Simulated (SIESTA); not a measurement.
Crystal: In2CuO4.

```
CELL_PARAMETERS angstrom
-1.97850 1.97850 6.04000
1.97850 -1.97850 6.04000
1.97850 1.97850 -6.04000
ATOMIC_POSITIONS crystal
In 0.64710 0.64710 0.00000
In 0.35290 0.35290 0.00000
Cu 0.00000 0.00000 0.00000
O 0.25000 0.75000 0.50000
O 0.75000 0.25000 0.50000
O 0.00000 0.50000 0.50000
O 0.50000 0.00000 0.50000
```

- Program: SIESTA 5.4.2
- Task: single point
- Functional: PBEsol
- Potentials or basis: PseudoDojo 0.4 standard (PBEsol files)
- Basis: DZP (energy shift 0.003 Ry; two zetas on semicore shells)
- Grid cutoff: 800 Ry
- Energy shift: 0.003 Ry
- k mesh: 9 × 9 × 9
- Occupations: fermi-dirac, width 0.05 eV
- Spin: no spin polarisation

On this cell: pressure -18.0 GPa; largest force 1.360 eV/Å; band gap on the k mesh none (metal or under the smearing width).

The same run follows on a disturbed copy (atoms moved at random, drawn with an rms of 0.05 Å):

```xyz
7
Lattice="-1.9785 1.9785 6.0400 1.9785 -1.9785 6.0400 1.9785 1.9785 -6.0400" Properties=species:S:1:pos:R:3 pbc="T T T"
In   -0.0123    0.0342    7.8036
In    0.0229   -0.0244    4.2846
Cu   -0.0103   -0.0174   -0.0430
O     1.9864    0.0283    3.0333
O     0.0240    1.9489    3.0395
O     2.0164    0.0182    0.0269
O     0.0139    1.9979    0.0410
```

Question: What changes?

Answer: The energy (extrapolated to zero smearing) moves by +12.3 meV/atom; pressure -17.9 GPa; largest force 1.589 eV/Å; band gap on the k mesh none (metal or under the smearing width).

Forces on the atoms (eV/Å):
```
In   0.080 -0.122  1.473
In  -0.056  0.016 -1.588
Cu   0.502  0.417  0.117
O    0.069 -0.271  0.042
O   -0.128  0.278  0.043
O   -0.515  0.018 -0.047
O    0.050 -0.334 -0.040
```

Stress tensor (GPa, compression positive):
```
-17.57  -0.02  -0.29
 -0.02 -17.81   0.09
 -0.29   0.09 -18.23
```

Caveats: short orbitals over semicore shells can move pressures by several GPa; the basis of atomic orbitals isn't converged, which shifts pressures, moduli and gaps; an odd number of electrons without spin polarisation forces a metal; a magnetic or distorted state may lie lower; the run has no spin polarisation; semilocal functionals often make such compounds metallic where correlation or magnetic order opens a gap, which also shifts bond lengths; so large a pressure means that the cell lies far from this level's equilibrium, or that cutoff or potentials fall short (some runs).

Run times: of two timed runs behind this (PBEsol single point; inputs of 7 atoms), the shorter needed 5.2 min of wall time and the longer 5.5 min, on one thread of Intel Xeon 6975P-C (Granite Rapids). Launch command of the longer: `siesta < In2CuO4.fdf > In2CuO4.out 2>&1`. The hosts were shared with other jobs, which can slow a run.
